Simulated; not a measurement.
# ZrH₄ (triplet): wB97M-V, B2PLYP, RPA-PBE over vertical spin and charge gaps and displaced geometries, def2-SVP

How well do these functionals follow the top wave-function level for ZrH₄ (triplet) over vertical spin and charge gaps and displaced geometries?

The runs use an electronic-structure code, Gaussian basis; def2-SVP, all electrons in the functionals, frozen cores in the correlation of double hybrids and RPA.

Plan: wB97M-V, B2PLYP, RPA-PBE, at charge 0, triplet; charge 0, singlet; charge 0, quintet; charge 1, doublet; charge 1, quartet; displaced geometry v1; displaced geometry v2.

38 further runs of the same task are left out: 18 for a known fault of the program, 6 that didn't finish, 14 set aside as unsound or not needed. Runs told in other sessions of the task aren't counted.

### Step 1. The geometry

The geometry is a PBE0/def2-TZVP stationary point (not a proven minimum). No spin-orbit coupling is included. Elements past krypton take def2 core potentials.

5 atoms, charge 0, spin multiplicity 3.

Atoms are counted from 1 here; the program's logs count them from 0.

Bond lengths: Zr1–H2 1.937 Å, Zr1–H3 1.937 Å, Zr1–H4 1.937 Å, Zr1–H5 1.937 Å. Angles: H2–Zr1–H3 129.6°, H2–Zr1–H4 27.6°, H2–Zr1–H5 138.7°, H3–Zr1–H4 138.7°, H3–Zr1–H5 27.6°, H4–Zr1–H5 129.6°.

No dispersion term is added; wB97M-V holds VV10 nonlocal correlation.

The geometry shown and the zero of energy belong to the point charge 0, triplet. The yardstick, UCCSD(T), and other wave-function levels (R restricted, U unrestricted, valence and pair active spaces) come from earlier runs.

### Step 2. wB97M-V, charge 0, triplet

in.yaml reads:

```yaml
crystal:
  periodic: [false, false, false]
  atoms:
    - {symbol: Zr, position_ang: [0.000000, 0.028898, 0.000000]}
    - {symbol: H, position_ang: [0.462564, -0.653853, -1.752161]}
    - {symbol: H, position_ang: [0.462564, -0.653853, 1.752161]}
    - {symbol: H, position_ang: [-0.462564, -0.653853, -1.752161]}
    - {symbol: H, position_ang: [-0.462564, -0.653853, 1.752161]}
basis:
  gaussian: {orbitals: def2-SVP}
magnetization: {spin_polarized: true, initial_magnetization: 2}
hamiltonian: {xc: {name: wB97M-V}}
output: {orbitals: {seedname: orbitals}}
```

Run with:

```
$ dft run in.yaml --threads 1 --pin off --events-out ev --progress --plain --max-ram 2393MiB
```

Log, cut to the lines that bear on the results:

```text
Functional definition: wB97M-V
  name "wB97M-V"
  cite "Mardirossian & Head-Gordon, J. Chem. Phys. 144, 214110 (2016) doi:10.1063/1.4952647"
  cite "Becke, J. Chem. Phys. 107, 8554 (1997) doi:10.1063/1.475007"
  cite "Vydrov & Van Voorhis, J. Chem. Phys. 133, 244103 (2010) doi:10.1063/1.3521275"
  # Of w^i u^j: cxij and so on, Table III.
[...]
  gx(w, u) = 1 - cx + cx01*u + cx10*w
  gss(w, u) = css00 + css04*u^4 + css10*w + css20*w^2 + css43*w^4*u^3
  gos(w, u) = cos00 + cos10*w + (cos20 + cos21*u)*w^2 + (cos60 + cos61*u)*w^6
[...]
      + integral(e_c_pw_mod_opposite_spin*gos(b97_w_opposite, b97_u_opposite)) + vv10(b, c)
539 factors; their error is unknown
168 factors; integrals over basis functions are off by at most 4.9e-5 eV
[...]
mean field -1336.46259114 eV, -49.1140943376 hartree, gradient 1.7e-5 eV, S^2 2.001427; 4 other end points of the search recorded, 0 dependent functions left out
reference -1336.46264909 eV, -49.1140964670 hartree; 9, 7 occupied and 42, 44 virtual orbitals, 539 factors
Total energy: -1336.46264909 eV, -49.1140964670 hartree
```

Wall time 37 s (1 thread of Arm Neoverse V1, shared host); peak memory 0.29 GiB.

From the report: ⟨S²⟩ of the determinant 2.001 (pure triplet: 2.00).

### Step 3. wB97M-V, charge 0, singlet

in.yaml: that of step 2 with these lines changed.

```diff
@@ -10,4 +10,4 @@
   gaussian: {orbitals: def2-SVP}
-magnetization: {spin_polarized: true, initial_magnetization: 2}
+magnetization: {spin_polarized: true, initial_magnetization: 0}
 hamiltonian: {xc: {name: wB97M-V}}
-output: {orbitals: {seedname: orbitals}}
+output: {forces: true, orbitals: {seedname: orbitals}}
```

Launched as before.

Log, cut to the lines that bear on the results:

```text
Functional definition: wB97M-V
  name "wB97M-V"
  cite "Mardirossian & Head-Gordon, J. Chem. Phys. 144, 214110 (2016) doi:10.1063/1.4952647"
  cite "Becke, J. Chem. Phys. 107, 8554 (1997) doi:10.1063/1.475007"
  cite "Vydrov & Van Voorhis, J. Chem. Phys. 133, 244103 (2010) doi:10.1063/1.3521275"
  # Of w^i u^j: cxij and so on, Table III.
[...]
  gx(w, u) = 1 - cx + cx01*u + cx10*w
  gss(w, u) = css00 + css04*u^4 + css10*w + css20*w^2 + css43*w^4*u^3
  gos(w, u) = cos00 + cos10*w + (cos20 + cos21*u)*w^2 + (cos60 + cos61*u)*w^6
[...]
      + integral(e_c_pw_mod_opposite_spin*gos(b97_w_opposite, b97_u_opposite)) + vv10(b, c)
542 factors; integrals over basis functions are off by at most 9.0e-4 eV
168 factors; integrals over basis functions are off by at most 4.9e-5 eV
[...]
mean field -1336.40158847 eV, -49.1118525309 hartree, gradient 2.6e-7 eV, S^2 0.807887; 10 other end points of the search recorded, 0 dependent functions left out
[...]
reference -1336.40164699 eV, -49.1118546813 hartree; 8, 8 occupied and 43, 43 virtual orbitals, 542 factors
Total energy: -1336.40164699 eV, -49.1118546813 hartree
Atom 0 at     0.000000     0.028898     0.000000 Å, force     0.000000    -0.370845    -0.000000 eV/Å
Atom 1 at     0.462564    -0.653853    -1.752161 Å, force    -0.387531     0.092711    -0.140644 eV/Å
Atom 2 at     0.462564    -0.653853     1.752161 Å, force    -0.387531     0.092711     0.140644 eV/Å
Atom 3 at    -0.462564    -0.653853    -1.752161 Å, force     0.387531     0.092711    -0.140644 eV/Å
Atom 4 at    -0.462564    -0.653853     1.752161 Å, force     0.387531     0.092711     0.140644 eV/Å
Dipole moment:     0.000000     0.172204    -0.000000 e Å
```

Wall time 61 s (1 thread of Arm Neoverse V1, shared host); peak memory 0.28 GiB.

From the report: ⟨S²⟩ of the determinant 0.808 (pure singlet: 0.00). The determinant of wB97M-V (⟨S²⟩ 0.81) is far from a pure spin state, so its energy mixes those of several spin states; that is harmless only where they are near-degenerate.

From charge 0, triplet: +0.061 eV.

### Step 4. wB97M-V, charge 0, quintet

in.yaml: that of step 3 with these lines changed.

```diff
@@ -10,4 +10,4 @@
   gaussian: {orbitals: def2-SVP}
-magnetization: {spin_polarized: true, initial_magnetization: 0}
+magnetization: {spin_polarized: true, initial_magnetization: 4}
 hamiltonian: {xc: {name: wB97M-V}}
-output: {forces: true, orbitals: {seedname: orbitals}}
+output: {orbitals: {seedname: orbitals}}
```

Launched as before.

Log, cut to the lines that bear on the results:

```text
Functional definition: wB97M-V
  name "wB97M-V"
  cite "Mardirossian & Head-Gordon, J. Chem. Phys. 144, 214110 (2016) doi:10.1063/1.4952647"
  cite "Becke, J. Chem. Phys. 107, 8554 (1997) doi:10.1063/1.475007"
  cite "Vydrov & Van Voorhis, J. Chem. Phys. 133, 244103 (2010) doi:10.1063/1.3521275"
  # Of w^i u^j: cxij and so on, Table III.
[...]
  gx(w, u) = 1 - cx + cx01*u + cx10*w
  gss(w, u) = css00 + css04*u^4 + css10*w + css20*w^2 + css43*w^4*u^3
  gos(w, u) = cos00 + cos10*w + (cos20 + cos21*u)*w^2 + (cos60 + cos61*u)*w^6
[...]
      + integral(e_c_pw_mod_opposite_spin*gos(b97_w_opposite, b97_u_opposite)) + vv10(b, c)
539 factors; their error is unknown
168 factors; integrals over basis functions are off by at most 4.9e-5 eV
[...]
mean field -1336.11516590 eV, -49.1013266953 hartree, gradient 5.1e-6 eV, S^2 6.001877; 5 other end points of the search recorded, 0 dependent functions left out
reference -1336.11522088 eV, -49.1013287160 hartree; 10, 6 occupied and 41, 45 virtual orbitals, 539 factors
Total energy: -1336.11522088 eV, -49.1013287160 hartree
```

Run time: 54 s. Hardware: 1 thread of Arm Neoverse V1, shared host; peak memory 0.28 GiB.

From the report: ⟨S²⟩ of the determinant 6.002 (pure quintet: 6.00).

From charge 0, triplet: +0.347 eV.

### Step 5. wB97M-V, charge 1, doublet

in.yaml: that of step 4 with these lines changed.

```diff
@@ -10,3 +10,4 @@
   gaussian: {orbitals: def2-SVP}
-magnetization: {spin_polarized: true, initial_magnetization: 4}
+total_charge: 1
+magnetization: {spin_polarized: true, initial_magnetization: 1}
 hamiltonian: {xc: {name: wB97M-V}}
```

Launched as before.

Log, cut to the lines that bear on the results:

```text
Functional definition: wB97M-V
  name "wB97M-V"
  cite "Mardirossian & Head-Gordon, J. Chem. Phys. 144, 214110 (2016) doi:10.1063/1.4952647"
  cite "Becke, J. Chem. Phys. 107, 8554 (1997) doi:10.1063/1.475007"
  cite "Vydrov & Van Voorhis, J. Chem. Phys. 133, 244103 (2010) doi:10.1063/1.3521275"
  # Of w^i u^j: cxij and so on, Table III.
[...]
  gx(w, u) = 1 - cx + cx01*u + cx10*w
  gss(w, u) = css00 + css04*u^4 + css10*w + css20*w^2 + css43*w^4*u^3
  gos(w, u) = cos00 + cos10*w + (cos20 + cos21*u)*w^2 + (cos60 + cos61*u)*w^6
[...]
      + integral(e_c_pw_mod_opposite_spin*gos(b97_w_opposite, b97_u_opposite)) + vv10(b, c)
539 factors; their error is unknown
168 factors; integrals over basis functions are off by at most 4.9e-5 eV
[...]
mean field -1330.53067538 eV, -48.8961004541 hartree, gradient 9.4e-6 eV, S^2 0.751050; 7 other end points of the search recorded, 0 dependent functions left out
reference -1330.53072345 eV, -48.8961022206 hartree; 8, 7 occupied and 43, 44 virtual orbitals, 539 factors
Total energy: -1330.53072345 eV, -48.8961022206 hartree
```

Wall time 2 min (1 thread of Arm Neoverse V1, shared host); peak memory 0.28 GiB.

From the report: ⟨S²⟩ of the determinant 0.751 (pure doublet: 0.75).

From charge 0, triplet: +5.932 eV.

### Step 6. wB97M-V, charge 1, quartet

in.yaml: that of step 5 with these lines changed.

```diff
@@ -11,3 +11,3 @@
 total_charge: 1
-magnetization: {spin_polarized: true, initial_magnetization: 1}
+magnetization: {spin_polarized: true, initial_magnetization: 3}
 hamiltonian: {xc: {name: wB97M-V}}
```

Launched as before.

Log, cut to the lines that bear on the results:

```text
Functional definition: wB97M-V
  name "wB97M-V"
  cite "Mardirossian & Head-Gordon, J. Chem. Phys. 144, 214110 (2016) doi:10.1063/1.4952647"
  cite "Becke, J. Chem. Phys. 107, 8554 (1997) doi:10.1063/1.475007"
  cite "Vydrov & Van Voorhis, J. Chem. Phys. 133, 244103 (2010) doi:10.1063/1.3521275"
  # Of w^i u^j: cxij and so on, Table III.
[...]
  gx(w, u) = 1 - cx + cx01*u + cx10*w
  gss(w, u) = css00 + css04*u^4 + css10*w + css20*w^2 + css43*w^4*u^3
  gos(w, u) = cos00 + cos10*w + (cos20 + cos21*u)*w^2 + (cos60 + cos61*u)*w^6
[...]
      + integral(e_c_pw_mod_opposite_spin*gos(b97_w_opposite, b97_u_opposite)) + vv10(b, c)
539 factors; their error is unknown
168 factors; integrals over basis functions are off by at most 4.9e-5 eV
[...]
mean field -1330.40432646 eV, -48.8914572170 hartree, gradient 1.8e-5 eV, S^2 3.751826; 4 other end points of the search recorded, 0 dependent functions left out
reference -1330.40438546 eV, -48.8914593853 hartree; 9, 6 occupied and 42, 45 virtual orbitals, 539 factors
Total energy: -1330.40438546 eV, -48.8914593853 hartree
```

It took 33 s on 1 thread of Arm Neoverse V1, shared host; peak memory 0.28 GiB.

From the report: ⟨S²⟩ of the determinant 3.752 (pure quartet: 3.75).

From charge 0, triplet: +6.058 eV.

### Step 7. wB97M-V, displaced geometry v1

in.yaml reads:

```yaml
crystal:
  periodic: [false, false, false]
  atoms:
    - {symbol: Zr, position_ang: [0.001136, 0.028856, 0.001739]}
    - {symbol: H, position_ang: [0.462867, -0.670037, -1.761575]}
    - {symbol: H, position_ang: [0.510831, -0.610727, 1.700134]}
    - {symbol: H, position_ang: [-0.517074, -0.673541, -1.774386]}
    - {symbol: H, position_ang: [-0.559458, -0.657362, 1.678447]}
basis:
  gaussian: {orbitals: def2-SVP}
magnetization: {spin_polarized: true, initial_magnetization: 2}
hamiltonian: {xc: {name: wB97M-V}}
output: {orbitals: {seedname: orbitals}}
```

Launched as before.

Log, cut to the lines that bear on the results:

```text
Functional definition: wB97M-V
  name "wB97M-V"
  cite "Mardirossian & Head-Gordon, J. Chem. Phys. 144, 214110 (2016) doi:10.1063/1.4952647"
  cite "Becke, J. Chem. Phys. 107, 8554 (1997) doi:10.1063/1.475007"
  cite "Vydrov & Van Voorhis, J. Chem. Phys. 133, 244103 (2010) doi:10.1063/1.3521275"
  # Of w^i u^j: cxij and so on, Table III.
[...]
  gx(w, u) = 1 - cx + cx01*u + cx10*w
  gss(w, u) = css00 + css04*u^4 + css10*w + css20*w^2 + css43*w^4*u^3
  gos(w, u) = cos00 + cos10*w + (cos20 + cos21*u)*w^2 + (cos60 + cos61*u)*w^6
[...]
      + integral(e_c_pw_mod_opposite_spin*gos(b97_w_opposite, b97_u_opposite)) + vv10(b, c)
539 factors; their error is unknown
168 factors; integrals over basis functions are off by at most 4.6e-5 eV
[...]
mean field -1336.44232871 eV, -49.1133497070 hartree, gradient 2.8e-5 eV, S^2 2.006128; 6 other end points of the search recorded, 0 dependent functions left out
reference -1336.44238828 eV, -49.1133518959 hartree; 9, 7 occupied and 42, 44 virtual orbitals, 539 factors
Total energy: -1336.44238828 eV, -49.1133518959 hartree
```

Run time: 38 s. Hardware: 1 thread of Arm Neoverse V1, shared host; peak memory 0.29 GiB.

From the report: ⟨S²⟩ of the determinant 2.006 (pure triplet: 2.00).

From charge 0, triplet: +0.020 eV.

### Step 8. wB97M-V, displaced geometry v2

in.yaml reads:

```yaml
crystal:
  periodic: [false, false, false]
  atoms:
    - {symbol: Zr, position_ang: [0.003878, 0.030945, 0.000472]}
    - {symbol: H, position_ang: [0.301568, -0.643432, -1.740095]}
    - {symbol: H, position_ang: [0.378188, -0.675856, 1.756047]}
    - {symbol: H, position_ang: [-0.463831, -0.731126, -1.730061]}
    - {symbol: H, position_ang: [-0.566890, -0.750259, 1.671378]}
basis:
  gaussian: {orbitals: def2-SVP}
magnetization: {spin_polarized: true, initial_magnetization: 2}
hamiltonian: {xc: {name: wB97M-V}}
output: {orbitals: {seedname: orbitals}}
```

Same command.

Log, cut to the lines that bear on the results:

```text
Functional definition: wB97M-V
  name "wB97M-V"
  cite "Mardirossian & Head-Gordon, J. Chem. Phys. 144, 214110 (2016) doi:10.1063/1.4952647"
  cite "Becke, J. Chem. Phys. 107, 8554 (1997) doi:10.1063/1.475007"
  cite "Vydrov & Van Voorhis, J. Chem. Phys. 133, 244103 (2010) doi:10.1063/1.3521275"
  # Of w^i u^j: cxij and so on, Table III.
[...]
  gx(w, u) = 1 - cx + cx01*u + cx10*w
  gss(w, u) = css00 + css04*u^4 + css10*w + css20*w^2 + css43*w^4*u^3
  gos(w, u) = cos00 + cos10*w + (cos20 + cos21*u)*w^2 + (cos60 + cos61*u)*w^6
[...]
      + integral(e_c_pw_mod_opposite_spin*gos(b97_w_opposite, b97_u_opposite)) + vv10(b, c)
539 factors; their error is unknown
168 factors; integrals over basis functions are off by at most 4.6e-5 eV
[...]
mean field -1336.27210199 eV, -49.1070939904 hartree, gradient 1.8e-5 eV, S^2 2.003570; 6 other end points of the search recorded, 0 dependent functions left out
reference -1336.27215987 eV, -49.1070961173 hartree; 9, 7 occupied and 42, 44 virtual orbitals, 539 factors
Total energy: -1336.27215987 eV, -49.1070961173 hartree
```

Wall time 48 s (1 thread of Arm Neoverse V1, shared host); peak memory 0.29 GiB.

From the report: ⟨S²⟩ of the determinant 2.004 (pure triplet: 2.00).

From charge 0, triplet: +0.190 eV.

### Step 9. B2PLYP, charge 0, triplet

in.yaml reads:

```yaml
crystal:
  periodic: [false, false, false]
  atoms:
    - {symbol: Zr, position_ang: [0.000000, 0.028898, 0.000000]}
    - {symbol: H, position_ang: [0.462564, -0.653853, -1.752161]}
    - {symbol: H, position_ang: [0.462564, -0.653853, 1.752161]}
    - {symbol: H, position_ang: [-0.462564, -0.653853, -1.752161]}
    - {symbol: H, position_ang: [-0.462564, -0.653853, 1.752161]}
basis:
  gaussian: {orbitals: def2-SVP}
magnetization: {spin_polarized: true, initial_magnetization: 2}
hamiltonian: {xc: {name: B2PLYP}}
correlation: {electrons: outside_noble_gas}
```

Launched as before.

Log, cut to the lines that bear on the results:

```text
Functional definition: B2PLYP
  name "B2PLYP"
  cite "Grimme, J. Chem. Phys. 124, 034108 (2006) doi:10.1063/1.2148954"
  cite "Becke, Phys. Rev. A 38, 3098 (1988) doi:10.1103/PhysRevA.38.3098"
  cite "Lee, Yang & Parr, Phys. Rev. B 37, 785 (1988) doi:10.1103/PhysRevB.37.785"
[...]
542 factors; integrals over basis functions are off by at most 9.0e-4 eV
[...]
mean field -1333.56768002 eV, -49.0077083162 hartree, gradient 3.1e-6 eV, S^2 2.001811; 6 other end points of the search recorded, 0 dependent functions left out
4 core orbitals not correlated: weight in the atoms' cores, before any rotation towards them, 0.996 or more for the frozen orbitals, at most 0.004 for the correlated occupied ones
reference -1333.56783038 eV, -49.0077138415 hartree; 5, 3 occupied and 42, 44 virtual orbitals, 542 factors
second order -4.29843833 eV of doubles, -0.00000000 eV of singles
Total energy: -1334.72840872 eV, -49.0503643092 hartree
```

Run time: 10 s. Hardware: 1 thread of Arm Neoverse V1, shared host.

From the report: ⟨S²⟩ of the determinant 2.002 (pure triplet: 2.00).

### Step 10. B2PLYP, charge 0, singlet

in.yaml: that of step 9 with these lines changed.

```diff
@@ -10,3 +10,3 @@
   gaussian: {orbitals: def2-SVP}
-magnetization: {spin_polarized: true, initial_magnetization: 2}
+magnetization: {spin_polarized: true, initial_magnetization: 0}
 hamiltonian: {xc: {name: B2PLYP}}
```

Launched as before.

Log, cut to the lines that bear on the results:

```text
Functional definition: B2PLYP
  name "B2PLYP"
  cite "Grimme, J. Chem. Phys. 124, 034108 (2006) doi:10.1063/1.2148954"
  cite "Becke, Phys. Rev. A 38, 3098 (1988) doi:10.1103/PhysRevA.38.3098"
  cite "Lee, Yang & Parr, Phys. Rev. B 37, 785 (1988) doi:10.1103/PhysRevB.37.785"
[...]
542 factors; integrals over basis functions are off by at most 9.0e-4 eV
[...]
mean field -1333.42096020 eV, -49.0023164622 hartree, gradient 2.3e-6 eV, S^2 0.964000; 11 other end points of the search recorded, 0 dependent functions left out
4 core orbitals not correlated: weight in the atoms' cores, before any rotation towards them, 0.996 or more for the frozen orbitals, at most 0.004 for the correlated occupied ones
reference -1333.42111038 eV, -49.0023219813 hartree; 4, 4 occupied and 43, 43 virtual orbitals, 542 factors
second order -4.47211931 eV of doubles, -0.00000000 eV of singles
Total energy: -1334.62858260 eV, -49.0466957667 hartree
```

Wall time 20 s (1 thread of Arm Neoverse V1, shared host).

From the report: ⟨S²⟩ of the determinant 0.964 (pure singlet: 0.00). The determinant of B2PLYP (⟨S²⟩ 0.96) is far from a pure spin state, so its energy mixes those of several spin states; that is harmless only where they are near-degenerate.

From charge 0, triplet: +0.100 eV.

### Step 11. B2PLYP, charge 0, quintet

in.yaml: that of step 10 with these lines changed.

```diff
@@ -10,3 +10,3 @@
   gaussian: {orbitals: def2-SVP}
-magnetization: {spin_polarized: true, initial_magnetization: 0}
+magnetization: {spin_polarized: true, initial_magnetization: 4}
 hamiltonian: {xc: {name: B2PLYP}}
```

The command is unchanged.

Log, cut to the lines that bear on the results:

```text
Functional definition: B2PLYP
  name "B2PLYP"
  cite "Grimme, J. Chem. Phys. 124, 034108 (2006) doi:10.1063/1.2148954"
  cite "Becke, Phys. Rev. A 38, 3098 (1988) doi:10.1103/PhysRevA.38.3098"
  cite "Lee, Yang & Parr, Phys. Rev. B 37, 785 (1988) doi:10.1103/PhysRevB.37.785"
[...]
542 factors; integrals over basis functions are off by at most 9.0e-4 eV
[...]
mean field -1333.33374526 eV, -48.9991113722 hartree, gradient 3.3e-6 eV, S^2 6.002854; 7 other end points of the search recorded, 0 dependent functions left out
4 core orbitals not correlated: weight in the atoms' cores, before any rotation towards them, 0.996 or more for the frozen orbitals, at most 0.004 for the correlated occupied ones
reference -1333.33389461 eV, -48.9991168609 hartree; 6, 2 occupied and 41, 45 virtual orbitals, 542 factors
second order -3.35004459 eV of doubles, -0.00000000 eV of singles
Total energy: -1334.23840665 eV, -49.0323570652 hartree
```

Run time: 9.5 s. Hardware: 1 thread of Arm Neoverse V1, shared host.

From the report: ⟨S²⟩ of the determinant 6.003 (pure quintet: 6.00).

From charge 0, triplet: +0.490 eV.

### Step 12. B2PLYP, charge 1, doublet

in.yaml: that of step 11 with these lines changed.

```diff
@@ -10,3 +10,4 @@
   gaussian: {orbitals: def2-SVP}
-magnetization: {spin_polarized: true, initial_magnetization: 4}
+total_charge: 1
+magnetization: {spin_polarized: true, initial_magnetization: 1}
 hamiltonian: {xc: {name: B2PLYP}}
```

Launched as before.

Log, cut to the lines that bear on the results:

```text
Functional definition: B2PLYP
  name "B2PLYP"
  cite "Grimme, J. Chem. Phys. 124, 034108 (2006) doi:10.1063/1.2148954"
  cite "Becke, Phys. Rev. A 38, 3098 (1988) doi:10.1103/PhysRevA.38.3098"
  cite "Lee, Yang & Parr, Phys. Rev. B 37, 785 (1988) doi:10.1103/PhysRevB.37.785"
[...]
542 factors; integrals over basis functions are off by at most 9.0e-4 eV
[...]
mean field -1327.81403233 eV, -48.7962656636 hartree, gradient 1.4e-8 eV, S^2 1.036027; 13 other end points of the search recorded, 0 dependent functions left out
4 core orbitals not correlated: weight in the atoms' cores, before any rotation towards them, 0.997 or more for the frozen orbitals, at most 0.003 for the correlated occupied ones
reference -1327.81417367 eV, -48.7962708577 hartree; 4, 3 occupied and 43, 44 virtual orbitals, 542 factors
second order -3.34587300 eV of doubles, -0.00000000 eV of singles
Total energy: -1328.71755938 eV, -48.8294696702 hartree
```

Run time: 39 s. Hardware: 1 thread of Arm Neoverse V1, shared host.

From the report: ⟨S²⟩ of the determinant 1.036 (pure doublet: 0.75).

From charge 0, triplet: +6.011 eV.

### Step 13. B2PLYP, charge 1, quartet

in.yaml: that of step 12 with these lines changed.

```diff
@@ -11,3 +11,3 @@
 total_charge: 1
-magnetization: {spin_polarized: true, initial_magnetization: 1}
+magnetization: {spin_polarized: true, initial_magnetization: 3}
 hamiltonian: {xc: {name: B2PLYP}}
```

Launched as before.

Log, cut to the lines that bear on the results:

```text
Functional definition: B2PLYP
  name "B2PLYP"
  cite "Grimme, J. Chem. Phys. 124, 034108 (2006) doi:10.1063/1.2148954"
  cite "Becke, Phys. Rev. A 38, 3098 (1988) doi:10.1103/PhysRevA.38.3098"
  cite "Lee, Yang & Parr, Phys. Rev. B 37, 785 (1988) doi:10.1103/PhysRevB.37.785"
[...]
542 factors; integrals over basis functions are off by at most 9.0e-4 eV
[...]
mean field -1327.84639209 eV, -48.7974548625 hartree, gradient 6.1e-6 eV, S^2 3.753259; 6 other end points of the search recorded, 0 dependent functions left out
4 core orbitals not correlated: weight in the atoms' cores, before any rotation towards them, 0.996 or more for the frozen orbitals, at most 0.004 for the correlated occupied ones
reference -1327.84653853 eV, -48.7974602444 hartree; 5, 2 occupied and 42, 45 virtual orbitals, 542 factors
second order -2.89528126 eV of doubles, -0.00000000 eV of singles
Total energy: -1328.62826447 eV, -48.8261881428 hartree
```

Run time: 5.5 s. Hardware: 1 thread of Arm Neoverse V1, shared host.

From the report: ⟨S²⟩ of the determinant 3.753 (pure quartet: 3.75).

From charge 0, triplet: +6.100 eV.

[end of part 1 of 2]
